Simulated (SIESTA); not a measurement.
## CoIr under changes of volume

One of the cells (12.649 Å³/atom); the others are scaled copies at fixed shape and fractional positions:

```
Ir Co
1.0
     1.32421    0.76453    4.16478
    -1.32421    0.76453    4.16478
     0.00000   -1.52907    4.16478
Ir Co
1 1
Direct
  0.50000 0.50000 0.50000
  0.00000 0.00000 0.00000
```

The cell comes from a database or a generator and needn't be the stable form of this composition.

| Item | Value |
| --- | --- |
| Program | SIESTA 5.4.2 |
| Functional | LDA |
| Potentials or basis | PseudoDojo 0.4 standard (LDA files) |
| Basis | DZP (energy shift 0.003 Ry; two zetas on semicore shells) |
| Grid cutoff | 800 Ry |
| Energy shift | 0.003 Ry |
| k mesh | 9 × 9 × 9 |
| Occupations | fermi-dirac, width 0.05 eV |
| Spin | collinear spin, ferromagnetic start |
| Starting moments | [0.6, 2.0] μB |

```csv
volume (Å³/atom),energy over the lowest point (meV/atom),pressure (GPa),moment (μB per cell)
11.890,?,?,?
12.143,0.00,1.8,1.26
12.396,1.93,-4.4,1.38
12.649,13.30,-10.1,1.48
12.902,33.10,-15.0,1.57
13.155,60.28,-19.3,1.65
13.408,93.93,-23.1,1.73
```

What does the run at 11.890 Å³/atom give?

Energy over the lowest point 8.47 meV/atom; pressure 8.9 GPa; moment 1.11 μB per cell.

Worked out: A Birch-Murnaghan fit of order 3 (a polynomial in V^(-2/3)) to the other rows has its minimum at 12.22 Å³/atom with B0 = V·E''(V) = 317 GPa and B' = 5.1 at fixed shape and positions, which overstates the stiffness. It gives 8.87 meV/atom at 11.890 Å³/atom, against the run's 8.47, and -dE/dV = 9.3 GPa, against 8.9. A parabola through the other rows of the moment, of slope 0.505 μB per Å³/atom there, extrapolates to 1.14 μB, against the run's 1.11.

Energies are extrapolated to zero smearing.

Caveats: short orbitals over semicore shells can move pressures by several GPa; the basis of atomic orbitals isn't converged, which shifts pressures, moduli and gaps.

Timing: 6 of the runs behind this (LDA single point; inputs of 2 atoms) took 3.8 to 5.5 min of wall time each (median 4.4 min), on one thread of Arm Neoverse V2. Launch command of the longest: `siesta CoIr.fdf > CoIr.out 2>&1`. The hosts were shared with other jobs, which can slow a run.
